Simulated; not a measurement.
# Si4PI: what a guessed cell relaxes into, part 2 of 2

Where does this trial cell of Si4PI go when cell and atoms are let free?

DFT PBE, scalar-relativistic, plane waves, PAW.

## Step 4: Relaxation on the finer mesh

The end of the coarse run is made exact in the group found at a tolerance of 0.06 Å and reduced to its primitive cell.

input.yaml

```yaml
crystal:
  lattice:
    - [0.0, 3.7954329512, 3.7954329512]
    - [3.7954329512, 0.0, 3.7954329512]
    - [3.7954329512, 3.7954329512, 0.0]
  atoms:
    - { symbol: Si, position: [0.6256138927, 0.6256138927, 0.1231583218] }
    - { symbol: Si, position: [0.6256138927, 0.1231583218, 0.6256138927] }
    - { symbol: Si, position: [0.1231583218, 0.6256138927, 0.6256138927] }
    - { symbol: Si, position: [0.6256138927, 0.6256138927, 0.6256138927] }
    - { symbol: P, position: [0.0, 0.0, 0.0] }
    - { symbol: I, position: [0.25, 0.25, 0.25] }
basis:
  ecutwfc: 420
kpoints:
  mp_grid: { grid: [8, 8, 8] }
hamiltonian:
  xc: pbe
scf:
  occupations: { method: gaussian, width: 0.1 }
output:
  forces: true
  stress: true
  eigenvalues: true
  write_density: true
  write_potential: true
  elf: true
  volumetric_format: npy
relax:
  adjacent_minimum: "off"
  f_tol: 0.01
  max_steps: 80
  cell: { stress_tol: 0.05 }
```

Command:

```bash
$ dft run input.yaml --threads 1 --pin off --max-ram 2560MiB --backend cpu --events-out ev --progress --plain --runs-dir out
```

The program printed:

```text
Warning: RAYON_NUM_THREADS=1 ignored (pool sized by the plan → 1); use --threads N
Engine: dft, aarch64-unknown-linux-gnu
Pseudopotentials: kind: paw
Pseudopotential: Si, paw, valence charge 4, recommended cutoff 420 eV (normal), Si.paw
Pseudopotential: P, paw, valence charge 5, recommended cutoff 420 eV (normal), P.paw
Pseudopotential: I, paw, valence charge 17, recommended cutoff 420 eV (normal), I.paw
Functional definition: PBE
  parameter kappa = 0.804
  parameter beta = 0.06672455060314922
  exchange = pbe_x(kappa = kappa, mu = beta*pi^2/3)
  correlation = pbe_c(beta = beta)
Crystal: 6 atoms, lattice volume = 109.349 Å³
Basis set: ecut = 420 eV, 2109 PW (Γ), exchange–correlation on 72×72×72 points (8 copies of the dense FFT grid, shifted against one another)
Bands: 25, of which v1, the nominal top of the filled ones, is band 19 counted from 1 (18 counted from 0)
Symmetry: 24 space group operations
Space group: F-43m (ITA 216), of the structure as read, at distance tolerance 4.8e-5 Å
k-points: 29 of 512 (time reversal used)
Non-local potential: Si, projectors of the file, l = 0: 2, l = 1: 2, l = 2: 2
Non-local potential: P, projectors of the file, l = 0: 2, l = 1: 2, l = 2: 2
Non-local potential: I, projectors of the file, l = 0: 2, l = 1: 2, l = 2: 2, l = 3: 2
PAW form: soft (Blöchl's): semilocal exchange-correlation on the pseudo side does not see the compensation charge
PAW one-centre angular grid: Si, 110 points (default); XC on 64 Gauss nodes
PAW one-centre angular grid: P, 110 points (default); XC on 64 Gauss nodes
PAW one-centre angular grid: I, 590 points (default); XC on 64 Gauss nodes
Initial density: superposition of atomic densities (neutral atoms: chi_scale 0, normalization atom), corrected by the library's trained network
Initial wavefunctions: pseudopotential atomic-orbital guess
Functional: x = pbe(κ = 0.804, μ = 0.2195149727645171), c = pbe(β = 0.06672455060314922)
SCF iter   1: F=—  HF=-10806.544056 eV  |F-HF|=—  |Δ(HF+E_count)|=         —  Δρ=2.75e-3  dr2=2.51e-2  ethr=1.77e-3  ⟨swp⟩=8.7  Hψ=4240  notcnv=0  defer=1
preconditioner: auto → Kerker (q_TF=auto, 2.288 Å⁻¹)  [metal: Δε(μ)=0.014 eV  Ē_g=7.469 eV  σ=0.100 eV  W_gap=0.08  n_scr=14 (ndim 8)  ℏωp=18.8 eV  f_vac=0.000  D(μ)=4.23/eV (n_scr^D=26)]
SCF iter   2: F=—  HF=-10806.540900 eV  |F-HF|=—  |Δ(HF+E_count)|=   3.16e-3  Δρ=1.54e-3  dr2=8.16e-3  ethr=6.61e-5  ⟨swp⟩=1.4  Hψ=1004  notcnv=0  defer=1
SCF iter   3: F=—  HF=-10806.539400 eV  |F-HF|=—  |Δ(HF+E_count)|=   1.50e-3  Δρ=3.81e-4  dr2=4.32e-4  ethr=2.15e-5  ⟨swp⟩=2.1  Hψ=896  notcnv=0  defer=1
SCF iter   4: F=—  HF=-10806.539305 eV  |F-HF|=—  |Δ(HF+E_count)|=   9.59e-5  Δρ=1.35e-4  dr2=2.16e-5  ethr=1.14e-6  ⟨swp⟩=2.7  Hψ=1212  notcnv=0  defer=1
SCF iter   5: F=—  HF=-10806.539337 eV  |F-HF|=—  |Δ(HF+E_count)|=   3.29e-5  Δρ=3.64e-5  dr2=1.26e-6  ethr=5.68e-8  ⟨swp⟩=2.0  Hψ=1219  notcnv=0  defer=1
SCF iter   6: F=—  HF=-10806.539337 eV  |F-HF|=—  |Δ(HF+E_count)|=   6.84e-7  Δρ=9.39e-6  dr2=1.07e-7  ethr=3.32e-9  ⟨swp⟩=2.0  Hψ=1211  notcnv=0  defer=1
SCF iter   7: F=-10806.539337 eV  HF=-10806.539337 eV  |F-HF|=1.18e-10  |Δ(HF+E_count)|=   3.97e-8  Δρ=8.05e-7  dr2=6.69e-10  ethr=2.63e-10  ⟨swp⟩=12.7  Hψ=5599  notcnv=0
SCF 1 converged in 7 iterations: F = -10806.539337 eV  dr2 = 6.69e-10
relax step   1: F+E_penalty+E_count = -10806.53933669 eV  Δ(F+E_penalty+E_count) = +0.000e0 eV  max|allowed force component| = 7.122e-2 eV/Å  Δτ_max = 0.0000 Å  P = +0.319 GPa  Ω = 109.349 Å³  (7 SCF iters, dr2 threshold 1.00e-7 eV, accepted)
Crystal: 6 atoms, lattice volume = 109.913 Å³
Initial density: handed on by an earlier stage of this run
Initial wavefunctions: those handed on with the density
iter 1 solved again at ethr=4.16e-6 eV; its pass at ethr=3.10e-3 eV (dr2=1.58e-3 eV) is discarded
SCF iter   1: F=—  HF=-10806.542608 eV  |F-HF|=—  |Δ(HF+E_count)|=         —  Δρ=6.66e-4  dr2=1.72e-3  ethr=4.16e-6  ⟨swp⟩=2.5  Hψ=3942  notcnv=0
preconditioner: auto → Kerker (q_TF=auto, 2.286 Å⁻¹)  [metal: Δε(μ)=0.029 eV  Ē_g=7.438 eV  σ=0.100 eV  W_gap=0.16  n_scr=14 (ndim 8)  ℏωp=18.7 eV  f_vac=0.000  D(μ)=4.17/eV (n_scr^D=26)]
SCF iter   2: F=—  HF=-10806.542313 eV  |F-HF|=—  |Δ(HF+E_count)|=   2.94e-4  Δρ=3.94e-4  dr2=6.01e-4  ethr=4.16e-6  ⟨swp⟩=1.0  Hψ=725  notcnv=0
SCF iter   3: F=—  HF=-10806.542157 eV  |F-HF|=—  |Δ(HF+E_count)|=   1.56e-4  Δρ=6.09e-5  dr2=6.79e-6  ethr=1.58e-6  ⟨swp⟩=2.0  Hψ=1002  notcnv=0
SCF iter   4: F=—  HF=-10806.542184 eV  |F-HF|=—  |Δ(HF+E_count)|=   2.76e-5  Δρ=1.00e-5  dr2=1.43e-7  ethr=1.79e-8  ⟨swp⟩=2.1  Hψ=1062  notcnv=0
iter 5 did not close the SCF: its close was put off for the readings that it lacked (scf_convergence_deferred on its scf_iter line)
SCF iter   5: F=-10806.542184 eV  HF=-10806.542184 eV  |F-HF|=2.31e-9  |Δ(HF+E_count)|=   6.02e-8  Δρ=2.92e-6  dr2=1.06e-8  ethr=3.76e-10  ⟨swp⟩=2.2  Hψ=1279  notcnv=0
SCF iter   6: F=-10806.542184 eV  HF=-10806.542184 eV  |F-HF|=1.42e-10  |Δ(HF+E_count)|=  7.28e-12  Δρ=8.13e-7  dr2=7.34e-10  ethr=2.78e-11  ⟨swp⟩=6.2  Hψ=4372  notcnv=0
SCF 2 converged in 6 iterations: F = -10806.542184 eV  dr2 = 7.34e-10
relax step   2: F+E_penalty+E_count = -10806.54218440 eV  Δ(F+E_penalty+E_count) = -2.848e-3 eV  max|allowed force component| = 3.548e-2 eV/Å  Δτ_max = 0.0065 Å  P = -0.005 GPa  Ω = 109.913 Å³  energy of the carried Pulay correction = -8.577e-5 eV  (6 SCF iters, dr2 threshold 3.17e-7 eV, accepted)
Crystal: 6 atoms, lattice volume = 109.928 Å³
iter 1 solved again at ethr=2.24e-6 eV; its pass at ethr=3.10e-3 eV (dr2=8.51e-4 eV) is discarded
SCF iter   1: F=—  HF=-10806.543207 eV  |F-HF|=—  |Δ(HF+E_count)|=         —  Δρ=4.95e-4  dr2=9.33e-4  ethr=2.24e-6  ⟨swp⟩=2.1  Hψ=3883  notcnv=0
preconditioner: auto → Kerker (q_TF=auto, 2.286 Å⁻¹)  [metal: Δε(μ)=0.033 eV  Ē_g=7.436 eV  σ=0.100 eV  W_gap=0.18  n_scr=14 (ndim 8)  ℏωp=18.7 eV  f_vac=0.000  D(μ)=4.11/eV (n_scr^D=26)]
SCF iter   2: F=—  HF=-10806.543022 eV  |F-HF|=—  |Δ(HF+E_count)|=   1.84e-4  Δρ=2.88e-4  dr2=3.11e-4  ethr=2.24e-6  ⟨swp⟩=1.0  Hψ=725  notcnv=0
SCF iter   3: F=—  HF=-10806.542940 eV  |F-HF|=—  |Δ(HF+E_count)|=   8.23e-5  Δρ=5.17e-5  dr2=2.35e-6  ethr=8.18e-7  ⟨swp⟩=2.0  Hψ=1038  notcnv=0
SCF iter   4: F=—  HF=-10806.542974 eV  |F-HF|=—  |Δ(HF+E_count)|=   3.41e-5  Δρ=1.18e-5  dr2=5.02e-7  ethr=6.19e-9  ⟨swp⟩=2.0  Hψ=1118  notcnv=0
iter 5 did not close the SCF: its close was put off for the readings that it lacked (scf_convergence_deferred on its scf_iter line)
SCF iter   5: F=-10806.542974 eV  HF=-10806.542974 eV  |F-HF|=1.73e-8  |Δ(HF+E_count)|=   1.38e-7  Δρ=2.41e-6  dr2=2.14e-8  ethr=1.32e-9  ⟨swp⟩=2.1  Hψ=989  notcnv=0
SCF iter   6: F=-10806.542974 eV  HF=-10806.542974 eV  |F-HF|=1.15e-10  |Δ(HF+E_count)|=   4.51e-9  Δρ=3.62e-7  dr2=1.79e-10  ethr=5.62e-11  ⟨swp⟩=6.6  Hψ=4593  notcnv=0
SCF 3 converged in 6 iterations: F = -10806.542974 eV  dr2 = 1.79e-10
relax step   3: F+E_penalty+E_count = -10806.54297410 eV  Δ(F+E_penalty+E_count) = -7.897e-4 eV  max|allowed force component| = 9.946e-4 eV/Å  Δτ_max = 0.0062 Å  P = -0.002 GPa  Ω = 109.928 Å³  energy of the carried Pulay correction = -8.798e-5 eV  (6 SCF iters, dr2 threshold 7.87e-8 eV, accepted)
Initial wavefunctions: pseudopotential atomic-orbital guess (no wavefunctions were taken with the density)
iter 1 solved again at ethr=2.09e-7 eV; its pass at ethr=3.10e-3 eV (dr2=7.94e-5 eV) is discarded
SCF iter   1: F=—  HF=-10806.542832 eV  |F-HF|=—  |Δ(HF+E_count)|=         —  Δρ=2.17e-4  dr2=1.07e-6  ethr=2.09e-7  ⟨swp⟩=3.2  Hψ=6165  notcnv=0
preconditioner: auto → Kerker (q_TF=auto, 2.286 Å⁻¹)  [metal: Δε(μ)=0.033 eV  Ē_g=7.436 eV  σ=0.100 eV  W_gap=0.18  n_scr=14 (ndim 8)  ℏωp=18.7 eV  f_vac=0.000  D(μ)=4.12/eV (n_scr^D=26)]
SCF iter   2: F=—  HF=-10806.543017 eV  |F-HF|=—  |Δ(HF+E_count)|=   1.85e-4  Δρ=1.10e-4  dr2=2.72e-7  ethr=2.80e-9  ⟨swp⟩=1.8  Hψ=851  notcnv=0
SCF iter   3: F=—  HF=-10806.543069 eV  |F-HF|=—  |Δ(HF+E_count)|=   5.20e-5  Δρ=3.69e-7  dr2=8.79e-11  ethr=7.16e-10  ⟨swp⟩=1.0  Hψ=725  notcnv=0
iter 4 did not close the SCF: its close was put off for the readings that it lacked (scf_convergence_deferred on its scf_iter line)
SCF iter   4: F=-10806.543069 eV  HF=-10806.543069 eV  |F-HF|=3.64e-12  |Δ(HF+E_count)|=  2.24e-10  Δρ=1.33e-7  dr2=1.89e-11  ethr=1.00e-12  ⟨swp⟩=2.2  Hψ=1196  notcnv=0
iter 5 did not close the SCF: its close was put off for the readings that it lacked (scf_convergence_deferred on its scf_iter line)
SCF iter   5: F=-10806.543069 eV  HF=-10806.543069 eV  |F-HF|=1.82e-12  |Δ(HF+E_count)|=  1.09e-11  Δρ=1.30e-8  dr2=1.70e-13  ethr=1.00e-12  ⟨swp⟩=1.0  Hψ=725  notcnv=0
iter 6 did not close the SCF: its close was put off for the readings that it lacked (scf_convergence_deferred on its scf_iter line)
SCF iter   6: F=-10806.543069 eV  HF=-10806.543069 eV  |F-HF|=1.82e-12  |Δ(HF+E_count)|=  1.82e-12  Δρ=4.05e-9  dr2=2.40e-14  ethr=1.00e-12  ⟨swp⟩=1.0  Hψ=725  notcnv=0
iter 7 did not close the SCF: its close was put off for the readings that it lacked (scf_convergence_deferred on its scf_iter line)
SCF iter   7: F=-10806.543069 eV  HF=-10806.543069 eV  |F-HF|=1.82e-12  |Δ(HF+E_count)|=  1.82e-12  Δρ=8.64e-10  dr2=1.93e-15  ethr=1.00e-12  ⟨swp⟩=1.0  Hψ=725  notcnv=0
SCF iter   8: F=-10806.543069 eV  HF=-10806.543069 eV  |F-HF|=3.64e-12  |Δ(HF+E_count)|=  5.46e-12  Δρ=2.19e-10  dr2=7.28e-17  ethr=1.00e-12  ⟨swp⟩=3.7  Hψ=2488  notcnv=0
SCF 4 converged in 8 iterations: F = -10806.543069 eV  dr2 = 7.28e-17
relax step   4: F+E_penalty+E_count = -10806.54306938 eV  Δ(F+E_penalty+E_count) = -9.528e-5 eV  max|allowed force component| = 9.865e-4 eV/Å  Δτ_max = 0.0000 Å  P = -0.000 GPa  Ω = 109.928 Å³  stress off target by 3.22e-4 GPa  SCF on the basis re-selected at this cell (its energy is not comparable with the rows above)  (8 SCF iters)
basis re-selected at this cell: Δ(F+E_penalty+E_count) = -9.528e-5 eV, ΔP = +0.001 GPa vs the last step (what re-selecting the basis moved, of the pressure what is left beyond the Pulay correction that the steps carried, after the strain that the cell walked since its last selection, with what the two solves' SCF thresholds leave and, on support functions, any second-order correction that the steps lacked; it is no measure of the basis error at this ecutwfc). This SCF's stress stands 3.22e-4 GPa from its target on what of the cell is left free (relax.cell.stress_tol is 5.00e-2 GPa) and its largest allowed force component is 9.86e-4 eV/Å (relax.f_tol is 1.00e-2 eV/Å): within both
SCF converged after 8 iterations
Free energy (F): -10806.543069 eV
Harris-Foulkes:  -10806.543069 eV  (|F-HF|=3.64e-12)
Internal energy: -10806.522490 eV  (E = F + TS)
E sigma→0 (E₀):  -10806.532780 eV
Entropy (-TS):   -0.020579 eV (-3.430 meV/atom)
Fermi energy:    9.834172 eV
--- Per-component energies (eV) ---
  E_band       = -247.220042
  E_kinetic    = 413.067571
  E_local      = -2077.895803  (includes V_loc(G=0)·N_el)
  E_nonlocal   = 43.682026
  E_hartree    = 1087.724289
  E_xc         = -409.923137
  E_vxc        = -375.706028  (∫ρ·V_xc dr)
  E_paw        = -7430.325430  (= ΣΔE_a)
  E_vpaw       = -425.816345  (= ΣTr[D̂ρ^β])
  E_aug_tail   = -0.000042  (compensation charges beyond the density's cutoff)
  E_ewald      = -2432.851965
  E_smearing   = -0.020579  (= −TS)
  E_closure    = 0.000000  (closes the sum)
  Σ components = -10806.543069   (vs F -10806.543069, Δ=0.00e0)
--- Forces (eV/Å), atoms counted from 1 ---
  atom   1  Si    -0.00098649    -0.00098649     0.00098649
  atom   2  Si    -0.00098649     0.00098649    -0.00098649
  atom   3  Si     0.00098649    -0.00098649    -0.00098649
  atom   4  Si     0.00098649     0.00098649     0.00098649
  atom   5  P      0.00000000     0.00000000    -0.00000000
  atom   6  I     -0.00000000    -0.00000000     0.00000000
  max |Σ_I F_I| component: 1.08e-16 eV/Å
--- Stress (GPa, compression-positive) ---
       -0.000322       0.000000       0.000000
        0.000000      -0.000322       0.000000
        0.000000       0.000000      -0.000322
  P = ⅓ Tr σ = -0.0003 GPa (-0.003 kbar)
--- Band table (eV; the first three rows and the last of 29) ---
  k-point 0: bands = ["-36.4341", "-36.4341", "-36.4341", "-36.4340", "-36.4340", "-5.1582", "-1.0314", "1.3629", "3.8624", "3.9384", "3.9384", "3.9384", "4.6644", "4.6644", "4.6644", "6.3031", "6.3031", "6.3031", "7.7474", "7.7474", "12.1100", "12.1100", "12.1100", "15.4789", "16.1364"]
  k-point 1: bands = ["-36.4341", "-36.4341", "-36.4341", "-36.4340", "-36.4340", "-5.0846", "-1.1223", "1.1753", "2.9739", "3.7318", "3.7318", "3.9999", "4.9267", "4.9267", "5.8886", "5.9492", "5.9492", "6.8187", "8.4475", "8.4475", "11.2718", "11.9403", "11.9403", "15.1086", "15.1086"]
  k-point 2: bands = ["-36.4341", "-36.4341", "-36.4341", "-36.4340", "-36.4340", "-4.8847", "-1.3699", "0.6598", "2.2937", "3.5074", "3.5074", "4.3363", "4.7376", "4.7376", "6.2620", "6.2620", "7.5029", "8.1404", "9.7189", "9.7189", "9.7891", "11.2478", "11.2478", "14.1584", "14.1584"]
  k-point 28: bands = ["-36.4341", "-36.4341", "-36.4341", "-36.4340", "-36.4340", "-4.3285", "-0.8227", "-0.6756", "-0.5406", "3.4568", "3.4589", "4.3127", "4.9948", "7.7658", "8.3058", "8.6728", "8.9570", "9.1108", "9.1303", "9.5989", "9.6094", "11.8079", "12.3452", "12.7656", "12.8092"]
--- Relaxed structure (3 steps of the walk, 3 accepted, 1 SCFs on fresh bases) ---
  F+E_penalty+E_count = -10806.54306938 eV   max|allowed force component| = 9.865e-4 eV/Å   (the final SCF, on the basis selected at the relaxed cell)
  cell:  # Å, volume = 109.9278 Å³
    - [-5.222756333717972e-34, 3.8021202619028975, 3.8021202619028975]
    - [3.8021202619028975, 2.331132705049732e-33, 3.8021202619028975]
    - [3.8021202619028975, 3.8021202619028975, -3.464852982369e-33]
  atoms:
    - { symbol: Si, position: [0.6265811392021695, 0.6265811392021695, 0.1202565823934919] }
    - { symbol: Si, position: [0.6265811392021695, 0.1202565823934919, 0.6265811392021695] }
    - { symbol: Si, position: [0.1202565823934919, 0.6265811392021695, 0.6265811392021695] }
    - { symbol: Si, position: [0.6265811392021695, 0.6265811392021695, 0.6265811392021695] }
    - { symbol: P, position: [-8.07633224130249e-18, -8.190596114375805e-18, -8.057288262456936e-18] }
    - { symbol: I, position: [0.25000000000000006, 0.25000000000000006, 0.25000000000000006] }
```

Run time: 70 s. Hardware: 1 thread of Arm Neoverse N1, shared host; peak memory 0.38 GiB.

The steps of the relaxation:

```
step  E - E(step 1) (eV/cell)  largest force component (eV/Å)  pressure (GPa)  volume (Å³)
   1                   0.0000                          0.0712            0.32       109.35
   2                  -0.0028                          0.0355           -0.01       109.91
   3                  -0.0036                          0.0010            0.00       109.93
   4                  -0.0037                          0.0010            0.00       109.93
```

Step 1 is the start. Step 4 repeats the geometry before it on a plane-wave basis chosen anew for that cell, so its energy need not be comparable with the rows above.

Lengths and angles in the start's conventional setting:

|  | before | after | change |
| --- | --- | --- | --- |
| a (Å) | 7.591 | 7.604 | +0.2 % |
| b (Å) | 7.591 | 7.604 | +0.2 % |
| c (Å) | 7.591 | 7.604 | +0.2 % |
| volume (Å³/atom) | 18.22 | 18.32 | +0.5 % |
| shortest distance (Å) | 2.671 | 2.654 | -0.6 % |
| space group (0.01 Å) | F-43m | F-43m | same |

Forces and stress were held to the start's 24 operations: a distortion of lower symmetry was not tested.

The maps below are laid out on this run's own conventional cell (a, b, c = 7.604, 7.604, 7.604 Å).

Density in a lattice plane of the grid's cell (edges 7.60 and 7.60 Å, at 0.127 of the third edge), which holds Si.

Ten even steps from '0' (0.10 e/Å³) to '9' (0.78 e/Å³):
```
331000001111344333200123
110001111001331013310011
000123432101231013311000
000146874211233334321110
000258985200012333333321
211247864100001112343333
210123432100000011331013
310011110001111001331013
311110000013332100233344
223321000124542100012332
344333200123331000001111
331013310011110001111001
231013311000000123432101
233334321110000146874211
012333333321000258985200
001112343333211247864100
000011331013210123432100
111001331013310011110001
332100233344311110000013
542100012332223321000124
```
Columns run along the first of these edges and rows up along the second, over one cell in 24 and 20 even steps from the bottom left corner. Atoms in the plane (fractional): Si at (0.37, 0.13), Si at (0.87, 0.63), Si at (0.13, 0.37), Si at (0.63, 0.87).

ELF in the same plane.

Ten even steps from ' ' (0.14) to '@' (0.80):
```
@@%%++::      ..::----++##@@%%**##%%**--..--**%%
**==::  ..::--::..  ..==%%##++**++##%%==....--++
..    ..==******==::..--####++**++##%%++::......
      ==**######**==..::**%%##**##%%##++====--::
::  ..++##########++..  ::**##%%%%######%%%%##**
**::..==**######**==      ::--====++##%%##**##%%
##--..::==******==..    ........::++%%##++**++##
%%==..  ..::--::..  ::==**++--....==%%##++**++##
##++----::..      ::++%%@@%%**--..--**%%##**%%@@
####%%%%##++::    --##@@@@@@##--    ::++##%%%%##
##@@%%**##%%**--..--**%%@@%%++::      ..::----++
%%##++**++##%%==....--++**==::  ..::--::..  ..==
####++**++##%%++::........    ..==******==::..--
**%%##**##%%##++====--::      ==**######**==..::
::**##%%%%######%%%%##**::  ..++##########++..  
  ::--====++##%%##**##%%**::..==**######**==    
........::++%%##++**++####--..::==******==..    
**++--....==%%##++**++##%%==..  ..::--::..  ::==
@@%%**--..--**%%##**%%@@##++----::..      ::++%%
@@@@##--    ::++##%%%%######%%%%##++::    --##@@
```
Columns run along the first of these edges and rows up along the second, over one cell in 24 and 20 even steps from the bottom left corner. Atoms in the plane (fractional): Si at (0.37, 0.13), Si at (0.87, 0.63), Si at (0.13, 0.37), Si at (0.63, 0.87).

Both are smooth fields of the valence electrons: close to the nuclei they are not physical.

Maxima of ELF outside the ion cores: 0.84 in the shell around P, 0.7 Å from P; 0.78 in the shell around Si, 0.8 Å from Si; 0.75 on the Si–Si line, 0.9 Å from Si.

## Step 5: Outcome

This closing draws on all 2 parts. Changes of volume or cell count from the first structure of part 1.

| quantity | value |
| --- | --- |
| symmetry at the end (tolerance 0.05 Å) | space group F-43m (No. 216) |
| conventional cell | a = 7.604 Å, b = 7.604 Å, c = 7.604 Å, α = 90.00°, β = 90.00°, γ = 90.00° |
| volume | 18.32 Å³/atom |
| energy over the elements, black P | +0.88 eV/atom |
| gap on the mesh | none (metal) |

The space group F-43m (No. 216) is kept, and the volume per atom shrinks by 18.3 % from the first guess. The formation energy is positive, so the separate elements lie lower. No finished test with a distortion of lower symmetry is shown, so the end may be a saddle point. The runs treat I without spin-orbit coupling. The final runs have no spin polarisation, so a magnetic state may lie lower.
